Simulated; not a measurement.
# GaH2 (doublet): PBE0, B3LYP, BHLYP over a scan of the distance Ga1–H2, aug-cc-pVDZ

How well do these functionals follow the top wave-function level for GaH2 (doublet) over a scan of the distance Ga1–H2?

The runs use an electronic-structure code, Gaussian basis; aug-cc-pVDZ, all electrons in the functionals.

Plan: PBE0, B3LYP, BHLYP, at 1.303 Å; 1.457 Å; 1.593 Å; 1.769 Å; 1.904 Å; 2.204 Å; 2.605 Å; 3.014 Å; 3.504 Å; 4.378 Å; 5.308 Å.

17 further runs of the same task are left out: 5 for a known fault of the program, 10 that didn't finish, 2 set aside as unsound or not needed.

### Step 1. What is computed

The geometry derives from a PBE0/def2-TZVP stationary point (not a proven minimum). One bond is set to the value named and the two fragments are kept rigid. No spin-orbit coupling is included. The filled d shell of Ga may be among the frozen orbitals whatever the setting's name suggests; the logs give the count.

3 atoms, charge 0, spin multiplicity 2.

Atoms are counted from 1 here; the program's logs count them from 0.

Bond lengths: Ga1–H2 1.593 Å, Ga1–H3 1.593 Å. Angles: H2–Ga1–H3 120.5°.

No dispersion term is added. B3LYP takes the VWN-RPA correlation.

The geometry shown and the zero of energy belong to the point 1.593 Å. The yardstick, FCI, and other wave-function levels (R restricted, U unrestricted, valence and pair active spaces) come from earlier runs.

### Step 2. PBE0, 1.303 Å

in.yaml reads:

```yaml
crystal:
  periodic: [false, false, false]
  atoms:
    - {symbol: Ga, position_ang: [0.000000, -0.020204, -0.003541]}
    - {symbol: H, position_ang: [0.000000, 0.626712, -1.134607]}
    - {symbol: H, position_ang: [0.000000, 0.770870, 1.379571]}
basis:
  gaussian: {orbitals: aug-cc-pVDZ}
magnetization: {spin_polarized: true, initial_magnetization: 1}
hamiltonian: {xc: {name: PBE0}}
output: {orbitals: {seedname: orbitals}}
```

The run is started by

```
$ dft run in.yaml --threads 1 --pin off --events-out ev --progress --plain --max-ram 2393MiB
```

Output (excerpt; [...] marks lines left out):

```text
Functional definition: PBE0
  name "PBE0"
  cite "Adamo & Barone, J. Chem. Phys. 110, 6158 (1999) doi:10.1063/1.478522"
  cite "Perdew, Burke & Ernzerhof, Phys. Rev. Lett. 77, 3865 (1996) doi:10.1103/PhysRevLett.77.3865"
  parent pbe
[...]
576 factors; integrals over basis functions are off by at most 4.5e-4 eV
[...]
mean field -52400.07590272 eV, -1925.6672713778 hartree, gradient 4.4e-6 eV, S^2 0.751577; 0 other end points of the search recorded, 0 dependent functions left out
reference -52400.07594263 eV, -1925.6672728445 hartree; 17, 16 occupied and 37, 38 virtual orbitals, 576 factors
Total energy: -52400.07594263 eV, -1925.6672728445 hartree
```

It took 1 s on 1 thread of AMD EPYC 9R45, shared host.

From the report: ⟨S²⟩ of the determinant 0.752 (pure doublet: 0.75).

### Step 3. PBE0, 1.457 Å

in.yaml reads:

```yaml
crystal:
  periodic: [false, false, false]
  atoms:
    - {symbol: Ga, position_ang: [0.000000, -0.021278, -0.001663]}
    - {symbol: H, position_ang: [0.000000, 0.702095, -1.266408]}
    - {symbol: H, position_ang: [0.000000, 0.769796, 1.381449]}
basis:
  gaussian: {orbitals: aug-cc-pVDZ}
magnetization: {spin_polarized: true, initial_magnetization: 1}
hamiltonian: {xc: {name: PBE0}}
output: {orbitals: {seedname: orbitals}}
```

The command is unchanged.

Output (excerpt; [...] marks lines left out):

```text
Functional definition: PBE0
  name "PBE0"
  cite "Adamo & Barone, J. Chem. Phys. 110, 6158 (1999) doi:10.1063/1.478522"
  cite "Perdew, Burke & Ernzerhof, Phys. Rev. Lett. 77, 3865 (1996) doi:10.1103/PhysRevLett.77.3865"
  parent pbe
[...]
576 factors; integrals over basis functions are off by at most 4.9e-4 eV
[...]
mean field -52400.75479844 eV, -1925.6922203355 hartree, gradient 7.2e-6 eV, S^2 0.751814; 0 other end points of the search recorded, 0 dependent functions left out
reference -52400.75483678 eV, -1925.6922217443 hartree; 17, 16 occupied and 37, 38 virtual orbitals, 576 factors
Total energy: -52400.75483678 eV, -1925.6922217443 hartree
```

Wall time 0.99 s (1 thread of AMD EPYC 9R45, shared host).

From the report: ⟨S²⟩ of the determinant 0.752 (pure doublet: 0.75).

### Step 4. PBE0, 1.593 Å

in.yaml reads:

```yaml
crystal:
  periodic: [false, false, false]
  atoms:
    - {symbol: Ga, position_ang: [0.000000, -0.022229, 0.000000]}
    - {symbol: H, position_ang: [0.000000, 0.768845, -1.383112]}
    - {symbol: H, position_ang: [0.000000, 0.768845, 1.383112]}
basis:
  gaussian: {orbitals: aug-cc-pVDZ}
magnetization: {spin_polarized: true, initial_magnetization: 1}
hamiltonian: {xc: {name: PBE0}}
output: {orbitals: {seedname: orbitals}}
```

Launched as before.

Output (excerpt; [...] marks lines left out):

```text
Functional definition: PBE0
  name "PBE0"
  cite "Adamo & Barone, J. Chem. Phys. 110, 6158 (1999) doi:10.1063/1.478522"
  cite "Perdew, Burke & Ernzerhof, Phys. Rev. Lett. 77, 3865 (1996) doi:10.1103/PhysRevLett.77.3865"
  parent pbe
[...]
576 factors; integrals over basis functions are off by at most 4.2e-4 eV
[...]
mean field -52400.89816245 eV, -1925.6974888657 hartree, gradient 4.1e-6 eV, S^2 0.752210; 0 other end points of the search recorded, 0 dependent functions left out
reference -52400.89820016 eV, -1925.6974902513 hartree; 17, 16 occupied and 37, 38 virtual orbitals, 576 factors
Total energy: -52400.89820016 eV, -1925.6974902513 hartree
```

Run time: 0.97 s. Hardware: 1 thread of AMD EPYC 9R45, shared host.

From the report: ⟨S²⟩ of the determinant 0.752 (pure doublet: 0.75).

### Step 5. PBE0, 1.769 Å

in.yaml reads:

```yaml
crystal:
  periodic: [false, false, false]
  atoms:
    - {symbol: Ga, position_ang: [0.000000, -0.023455, 0.002142]}
    - {symbol: H, position_ang: [0.000000, 0.854821, -1.533433]}
    - {symbol: H, position_ang: [0.000000, 0.767619, 1.385254]}
basis:
  gaussian: {orbitals: aug-cc-pVDZ}
magnetization: {spin_polarized: true, initial_magnetization: 1}
hamiltonian: {xc: {name: PBE0}}
output: {orbitals: {seedname: orbitals}}
```

Launched as before.

Output (excerpt; [...] marks lines left out):

```text
Functional definition: PBE0
  name "PBE0"
  cite "Adamo & Barone, J. Chem. Phys. 110, 6158 (1999) doi:10.1063/1.478522"
  cite "Perdew, Burke & Ernzerhof, Phys. Rev. Lett. 77, 3865 (1996) doi:10.1103/PhysRevLett.77.3865"
  parent pbe
[...]
576 factors; integrals over basis functions are off by at most 4.8e-4 eV
[...]
mean field -52400.75370582 eV, -1925.6921801822 hartree, gradient 2.2e-5 eV, S^2 0.753331; 0 other end points of the search recorded, 0 dependent functions left out
reference -52400.75374401 eV, -1925.6921815858 hartree; 17, 16 occupied and 37, 38 virtual orbitals, 576 factors
Total energy: -52400.75374401 eV, -1925.6921815858 hartree
```

Wall time 1 s (1 thread of AMD EPYC 9R45, shared host).

From the report: ⟨S²⟩ of the determinant 0.753 (pure doublet: 0.75).

From 1.593 Å: +13.9 kJ/mol.

### Step 6. PBE0, 1.904 Å

in.yaml reads:

```yaml
crystal:
  periodic: [false, false, false]
  atoms:
    - {symbol: Ga, position_ang: [0.000000, -0.024396, 0.003789]}
    - {symbol: H, position_ang: [0.000000, 0.920905, -1.648973]}
    - {symbol: H, position_ang: [0.000000, 0.766678, 1.386901]}
basis:
  gaussian: {orbitals: aug-cc-pVDZ}
magnetization: {spin_polarized: true, initial_magnetization: 1}
hamiltonian: {xc: {name: PBE0}}
output: {orbitals: {seedname: orbitals}}
```

The command is unchanged.

Output (excerpt; [...] marks lines left out):

```text
Functional definition: PBE0
  name "PBE0"
  cite "Adamo & Barone, J. Chem. Phys. 110, 6158 (1999) doi:10.1063/1.478522"
  cite "Perdew, Burke & Ernzerhof, Phys. Rev. Lett. 77, 3865 (1996) doi:10.1103/PhysRevLett.77.3865"
  parent pbe
[...]
576 factors; integrals over basis functions are off by at most 4.8e-4 eV
[...]
mean field -52400.51765656 eV, -1925.6835055322 hartree, gradient 4.2e-5 eV, S^2 0.755363; 0 other end points of the search recorded, 0 dependent functions left out
reference -52400.51769486 eV, -1925.6835069395 hartree; 17, 16 occupied and 37, 38 virtual orbitals, 576 factors
Total energy: -52400.51769486 eV, -1925.6835069395 hartree
```

Run time: 1.1 s. Hardware: 1 thread of AMD EPYC 9R45, shared host.

From the report: ⟨S²⟩ of the determinant 0.755 (pure doublet: 0.75).

From 1.593 Å: +36.7 kJ/mol.

### Step 7. PBE0, 2.204 Å

in.yaml reads:

```yaml
crystal:
  periodic: [false, false, false]
  atoms:
    - {symbol: Ga, position_ang: [0.000000, -0.026489, 0.007447]}
    - {symbol: H, position_ang: [0.000000, 1.067756, -1.905729]}
    - {symbol: H, position_ang: [0.000000, 0.764585, 1.390559]}
basis:
  gaussian: {orbitals: aug-cc-pVDZ}
magnetization: {spin_polarized: true, initial_magnetization: 1}
hamiltonian: {xc: {name: PBE0}}
output: {forces: true, orbitals: {seedname: orbitals}}
```

Launched as before.

Output:

```text
Functional definition: PBE0
  name "PBE0"
  cite "Adamo & Barone, J. Chem. Phys. 110, 6158 (1999) doi:10.1063/1.478522"
  cite "Perdew, Burke & Ernzerhof, Phys. Rev. Lett. 77, 3865 (1996) doi:10.1103/PhysRevLett.77.3865"
  parent pbe
  parameter a = 0.25
  parameter kappa = 0.804
  parameter beta = 0.06672455060314922
  exchange = (1 - a)*pbe_x(kappa = kappa, mu = beta*pi^2/3) + a*exact_x
  correlation = pbe_c(beta = beta)
576 factors; integrals over basis functions are off by at most 5.0e-4 eV
mean field evaluation 1: about -52399.1378 eV, gradient 8.3e0 eV
mean field evaluation 2: about -52399.4224 eV, gradient 6.4e0 eV
mean field evaluation 4: about -52399.8879 eV, gradient 3.9e-1 eV
mean field evaluation 8: about -52399.8939 eV, gradient 3.6e-2 eV
mean field evaluation 16: about -52399.8940 eV, gradient 9.2e-5 eV
mean field -52399.89396223 eV, -1925.6605851883 hartree, gradient 2.0e-5 eV, S^2 0.772248; 0 other end points of the search recorded, 0 dependent functions left out
the calculation of the forces begins
reference -52399.89400010 eV, -1925.6605865797 hartree; 17, 16 occupied and 37, 38 virtual orbitals, 576 factors
Total energy: -52399.89400010 eV, -1925.6605865797 hartree
Atom 0 at     0.000000    -0.026489     0.007447 Å, force    -0.000000     0.732694    -2.038824 eV/Å
Atom 1 at     0.000000     1.067756    -1.905729 Å, force     0.000000    -0.958587     1.759807 eV/Å
Atom 2 at     0.000000     0.764585     1.390559 Å, force     0.000000     0.225893     0.279018 eV/Å
Dipole moment:    -0.000000    -0.181034     0.251800 e Å
```

It took 1.3 s on 1 thread of AMD EPYC 9R45, shared host.

From the report: ⟨S²⟩ of the determinant 0.772 (pure doublet: 0.75).

From 1.593 Å: +96.9 kJ/mol.

### Step 8. PBE0, 2.605 Å

in.yaml reads:

```yaml
crystal:
  periodic: [false, false, false]
  atoms:
    - {symbol: Ga, position_ang: [0.000000, -0.029286, 0.012338]}
    - {symbol: H, position_ang: [0.000000, 1.264048, -2.248925]}
    - {symbol: H, position_ang: [0.000000, 0.761788, 1.395450]}
basis:
  gaussian: {orbitals: aug-cc-pVDZ}
magnetization: {spin_polarized: true, initial_magnetization: 1}
hamiltonian: {xc: {name: PBE0}}
output: {forces: true, orbitals: {seedname: orbitals}}
```

Same command.

Output:

```text
Functional definition: PBE0
  name "PBE0"
  cite "Adamo & Barone, J. Chem. Phys. 110, 6158 (1999) doi:10.1063/1.478522"
  cite "Perdew, Burke & Ernzerhof, Phys. Rev. Lett. 77, 3865 (1996) doi:10.1103/PhysRevLett.77.3865"
  parent pbe
  parameter a = 0.25
  parameter kappa = 0.804
  parameter beta = 0.06672455060314922
  exchange = (1 - a)*pbe_x(kappa = kappa, mu = beta*pi^2/3) + a*exact_x
  correlation = pbe_c(beta = beta)
576 factors; integrals over basis functions are off by at most 5.2e-4 eV
mean field evaluation 1: about -52398.2613 eV, gradient 8.7e0 eV
mean field evaluation 2: about -52398.1925 eV, gradient 8.7e0 eV
mean field evaluation 4: about -52399.2420 eV, gradient 9.2e-1 eV
mean field evaluation 8: about -52399.2770 eV, gradient 5.7e-2 eV
mean field evaluation 16: about -52399.2771 eV, gradient 3.1e-4 eV
mean field -52399.27714037 eV, -1925.6379174030 hartree, gradient 6.9e-5 eV, S^2 0.815129; 0 other end points of the search recorded, 0 dependent functions left out
the calculation of the forces begins
reference -52399.27718056 eV, -1925.6379188799 hartree; 17, 16 occupied and 37, 38 virtual orbitals, 576 factors
Total energy: -52399.27718056 eV, -1925.6379188799 hartree
Atom 0 at     0.000000    -0.029286     0.012338 Å, force    -0.000000     0.147777    -1.475206 eV/Å
Atom 1 at     0.000000     1.264048    -2.248925 Å, force     0.000000    -0.498615     0.887481 eV/Å
Atom 2 at     0.000000     0.761788     1.395450 Å, force     0.000000     0.350838     0.587725 eV/Å
Dipole moment:     0.000000    -0.162531     0.235838 e Å
```

Run time: 1.3 s. Hardware: 1 thread of AMD EPYC 9R45, shared host.

From the report: ⟨S²⟩ of the determinant 0.815 (pure doublet: 0.75).

From 1.593 Å: +156.4 kJ/mol.

The fields below are evaluated on a grid from the run's orbitals.

Frontier orbitals at PBE0/aug-cc-pVDZ (alpha spin), with the share of their density that lies nearest to each atom:

| orbital | energy (eV) | lies on |
| --- | --- | --- |
| HOMO-1 | -8.35 | H2 81 %; H3 11 %; Ga1 8 % |
| HOMO | -6.18 | Ga1 59 %; H3 28 %; H2 13 % |
| LUMO | -2.06 | Ga1 76 %; H3 17 %; H2 6 % |

ELF in a plane through or near 3 of the atoms.

Ten even steps from '0' (0.00) to '9' (1.00):
```
0000000000001333210000000000
0000000000124777751000000000
0000000000478999984100000000
0000000001589999885200000000
0000000002689876664200000000
0000011112687421222100000000
0000145432675233212210000000
0001488864564366512331100000
0005899998543355526887510000
0016999999643245239999830000
0017999999743111279999941000
0017999999843113699999951000
0005999999742115999999940000
0002799999731005999999820000
0000389999510003799999610000
0000024665100000368874100000
0000000110000000124420000000
0000000000000000000000000000
0000000000000000000000000000
0000000000000000000000000000
```
The map spans 9.3 Å across and 6.4 Å up, centred on the molecule. Atoms in the plane (x, y in Å): Ga1 (0.4, 0.6), H2 (-2.0, -0.2), H3 (1.6, -0.4).

On the surface of density 0.002 e/bohr³ the electrostatic potential runs from -0.69 to 2.33 V.

The spin density lies nearest to H2 55 %; Ga1 37 %; H3 8 %.

### Step 9. PBE0, 3.014 Å

in.yaml reads:

```yaml
crystal:
  periodic: [false, false, false]
  atoms:
    - {symbol: Ga, position_ang: [0.000000, -0.032139, 0.017326]}
    - {symbol: H, position_ang: [0.000000, 1.464256, -2.598968]}
    - {symbol: H, position_ang: [0.000000, 0.758935, 1.400438]}
basis:
  gaussian: {orbitals: aug-cc-pVDZ}
magnetization: {spin_polarized: true, initial_magnetization: 1}
hamiltonian: {xc: {name: PBE0}}
output: {forces: true, orbitals: {seedname: orbitals}}
```

Same command.

Output:

```text
Functional definition: PBE0
  name "PBE0"
  cite "Adamo & Barone, J. Chem. Phys. 110, 6158 (1999) doi:10.1063/1.478522"
  cite "Perdew, Burke & Ernzerhof, Phys. Rev. Lett. 77, 3865 (1996) doi:10.1103/PhysRevLett.77.3865"
  parent pbe
  parameter a = 0.25
  parameter kappa = 0.804
  parameter beta = 0.06672455060314922
  exchange = (1 - a)*pbe_x(kappa = kappa, mu = beta*pi^2/3) + a*exact_x
  correlation = pbe_c(beta = beta)
576 factors; integrals over basis functions are off by at most 5.3e-4 eV
mean field evaluation 1: about -52397.7687 eV, gradient 8.7e0 eV
mean field evaluation 2: about -52397.8667 eV, gradient 8.6e0 eV
mean field evaluation 4: about -52398.9919 eV, gradient 1.1e0 eV
mean field evaluation 8: about -52399.0282 eV, gradient 9.9e-2 eV
mean field evaluation 16: about -52399.0288 eV, gradient 8.8e-4 eV
mean field -52399.02875872 eV, -1925.6287895457 hartree, gradient 4.1e-5 eV, S^2 0.786280; 4 other end points of the search recorded, 0 dependent functions left out
the calculation of the forces begins
reference -52399.02880345 eV, -1925.6287911893 hartree; 17, 16 occupied and 37, 38 virtual orbitals, 576 factors
Total energy: -52399.02880345 eV, -1925.6287911893 hartree
Atom 0 at     0.000000    -0.032139     0.017326 Å, force     0.000000    -0.306348    -1.046452 eV/Å
Atom 1 at     0.000000     1.464256    -2.598968 Å, force    -0.000000    -0.145684     0.253149 eV/Å
Atom 2 at     0.000000     0.758935     1.400438 Å, force     0.000000     0.452032     0.793302 eV/Å
Dipole moment:    -0.000000    -0.070475     0.097805 e Å
```

It took 1.6 s on 1 thread of AMD EPYC 9R45, shared host.

From the report: ⟨S²⟩ of the determinant 0.786 (pure doublet: 0.75).

From 1.593 Å: +180.4 kJ/mol.

### Step 10. PBE0, 3.504 Å

in.yaml reads:

```yaml
crystal:
  periodic: [false, false, false]
  atoms:
    - {symbol: Ga, position_ang: [0.000000, -0.035557, 0.023302]}
    - {symbol: H, position_ang: [0.000000, 1.704114, -3.018335]}
    - {symbol: H, position_ang: [0.000000, 0.755517, 1.406414]}
basis:
  gaussian: {orbitals: aug-cc-pVDZ}
magnetization: {spin_polarized: true, initial_magnetization: 1}
hamiltonian: {xc: {name: PBE0}}
output: {orbitals: {seedname: orbitals}}
```

The command is unchanged.

Output (excerpt; [...] marks lines left out):

```text
Functional definition: PBE0
  name "PBE0"
  cite "Adamo & Barone, J. Chem. Phys. 110, 6158 (1999) doi:10.1063/1.478522"
  cite "Perdew, Burke & Ernzerhof, Phys. Rev. Lett. 77, 3865 (1996) doi:10.1103/PhysRevLett.77.3865"
  parent pbe
[...]
576 factors; integrals over basis functions are off by at most 5.3e-4 eV
[...]
mean field -52398.96646611 eV, -1925.6265003346 hartree, gradient 2.2e-5 eV, S^2 0.754777; 4 other end points of the search recorded, 0 dependent functions left out
reference -52398.96651551 eV, -1925.6265021498 hartree; 17, 16 occupied and 37, 38 virtual orbitals, 576 factors
Total energy: -52398.96651551 eV, -1925.6265021498 hartree
```

It took 1.3 s on 1 thread of AMD EPYC 9R45, shared host.

From the report: ⟨S²⟩ of the determinant 0.755 (pure doublet: 0.75).

From 1.593 Å: +186.4 kJ/mol.

### Step 11. PBE0, 4.378 Å

in.yaml reads:

```yaml
crystal:
  periodic: [false, false, false]
  atoms:
    - {symbol: Ga, position_ang: [0.000000, -0.041654, 0.033962]}
    - {symbol: H, position_ang: [0.000000, 2.131942, -3.766349]}
    - {symbol: H, position_ang: [0.000000, 0.749420, 1.417074]}
basis:
  gaussian: {orbitals: aug-cc-pVDZ}
magnetization: {spin_polarized: true, initial_magnetization: 1}
hamiltonian: {xc: {name: PBE0}}
output: {forces: true, orbitals: {seedname: orbitals}}
```

Same command.

Output:

```text
Functional definition: PBE0
  name "PBE0"
  cite "Adamo & Barone, J. Chem. Phys. 110, 6158 (1999) doi:10.1063/1.478522"
  cite "Perdew, Burke & Ernzerhof, Phys. Rev. Lett. 77, 3865 (1996) doi:10.1103/PhysRevLett.77.3865"
  parent pbe
  parameter a = 0.25
  parameter kappa = 0.804
  parameter beta = 0.06672455060314922
  exchange = (1 - a)*pbe_x(kappa = kappa, mu = beta*pi^2/3) + a*exact_x
  correlation = pbe_c(beta = beta)
576 factors; integrals over basis functions are off by at most 5.3e-4 eV
mean field evaluation 1: about -52398.2482 eV, gradient 7.4e0 eV
mean field evaluation 2: about -52398.7917 eV, gradient 3.7e0 eV
mean field evaluation 4: about -52398.9428 eV, gradient 6.3e-1 eV
mean field evaluation 8: about -52398.9557 eV, gradient 5.6e-2 eV
mean field evaluation 16: about -52398.9558 eV, gradient 6.2e-4 eV
mean field evaluation 32: about -52398.9260 eV, gradient 4.8e-1 eV
mean field -52398.95580049 eV, -1925.6261083803 hartree, gradient 2.3e-5 eV, S^2 0.750083; 4 other end points of the search recorded, 0 dependent functions left out
the calculation of the forces begins
reference -52398.95585561 eV, -1925.6261104059 hartree; 17, 16 occupied and 37, 38 virtual orbitals, 576 factors
Total energy: -52398.95585561 eV, -1925.6261104059 hartree
Atom 0 at     0.000000    -0.041654     0.033962 Å, force    -0.000000    -0.503714    -0.887371 eV/Å
Atom 1 at     0.000000     2.131942    -3.766349 Å, force     0.000000    -0.001901     0.003306 eV/Å
Atom 2 at     0.000000     0.749420     1.417074 Å, force    -0.000000     0.505615     0.884065 eV/Å
Dipole moment:     0.000000    -0.001782     0.000924 e Å
```

Run time: 1.6 s. Hardware: 1 thread of AMD EPYC 9R45, shared host.

From the report: ⟨S²⟩ of the determinant 0.750 (pure doublet: 0.75).

From 1.593 Å: +187.4 kJ/mol.

### Step 12. PBE0, 5.308 Å

in.yaml reads:

```yaml
crystal:
  periodic: [false, false, false]
  atoms:
    - {symbol: Ga, position_ang: [0.000000, -0.048141, 0.045304]}
    - {symbol: H, position_ang: [0.000000, 2.587183, -4.562290]}
    - {symbol: H, position_ang: [0.000000, 0.742933, 1.428416]}
basis:
  gaussian: {orbitals: aug-cc-pVDZ}
magnetization: {spin_polarized: true, initial_magnetization: 1}
hamiltonian: {xc: {name: PBE0}}
output: {orbitals: {seedname: orbitals}}
```

Launched as before.

Output (excerpt; [...] marks lines left out):

```text
Functional definition: PBE0
  name "PBE0"
  cite "Adamo & Barone, J. Chem. Phys. 110, 6158 (1999) doi:10.1063/1.478522"
  cite "Perdew, Burke & Ernzerhof, Phys. Rev. Lett. 77, 3865 (1996) doi:10.1103/PhysRevLett.77.3865"
  parent pbe
[...]
576 factors; integrals over basis functions are off by at most 5.3e-4 eV
[...]
mean field -52398.95375980 eV, -1925.6260333863 hartree, gradient 6.4e-5 eV, S^2 0.750005; 1 other end points of the search recorded, 0 dependent functions left out
reference -52398.95382001 eV, -1925.6260355988 hartree; 17, 16 occupied and 37, 38 virtual orbitals, 576 factors
Total energy: -52398.95382001 eV, -1925.6260355988 hartree
```

Run time: 1.4 s. Hardware: 1 thread of AMD EPYC 9R45, shared host.

From the report: ⟨S²⟩ of the determinant 0.750 (pure doublet: 0.75).

From 1.593 Å: +187.6 kJ/mol.

### Step 13. B3LYP, 1.303 Å

in.yaml reads:

```yaml
crystal:
  periodic: [false, false, false]
  atoms:
    - {symbol: Ga, position_ang: [0.000000, -0.020204, -0.003541]}
    - {symbol: H, position_ang: [0.000000, 0.626712, -1.134607]}
    - {symbol: H, position_ang: [0.000000, 0.770870, 1.379571]}
basis:
  gaussian: {orbitals: aug-cc-pVDZ}
magnetization: {spin_polarized: true, initial_magnetization: 1}
hamiltonian: {xc: {name: B3LYP}}
```

Launched as before.

Output (excerpt; [...] marks lines left out):

```text
Functional definition: B3LYP
  name "B3LYP"
  cite "Stephens, Devlin, Chabalowski & Frisch, J. Phys. Chem. 98, 11623 (1994) doi:10.1021/j100096a001"
  cite "Becke, Phys. Rev. A 38, 3098 (1988) doi:10.1103/PhysRevA.38.3098"
  cite "Lee, Yang & Parr, Phys. Rev. B 37, 785 (1988) doi:10.1103/PhysRevB.37.785"
  cite "Vosko, Wilk & Nusair, Can. J. Phys. 58, 1200 (1980) doi:10.1139/p80-159"
[...]
576 factors; integrals over basis functions are off by at most 4.5e-4 eV
[...]
mean field -52408.54116230 eV, -1925.9783639296 hartree, gradient 3.7e-5 eV, S^2 0.751337; 0 other end points of the search recorded, 0 dependent functions left out
reference -52408.54139380 eV, -1925.9783724369 hartree; 17, 16 occupied and 37, 38 virtual orbitals, 576 factors
Total energy: -52408.54139380 eV, -1925.9783724369 hartree
```

It took 1.1 s on 1 thread of AMD EPYC 9R45, shared host.

From the report: ⟨S²⟩ of the determinant 0.751 (pure doublet: 0.75).

[end of part 1 of 3]
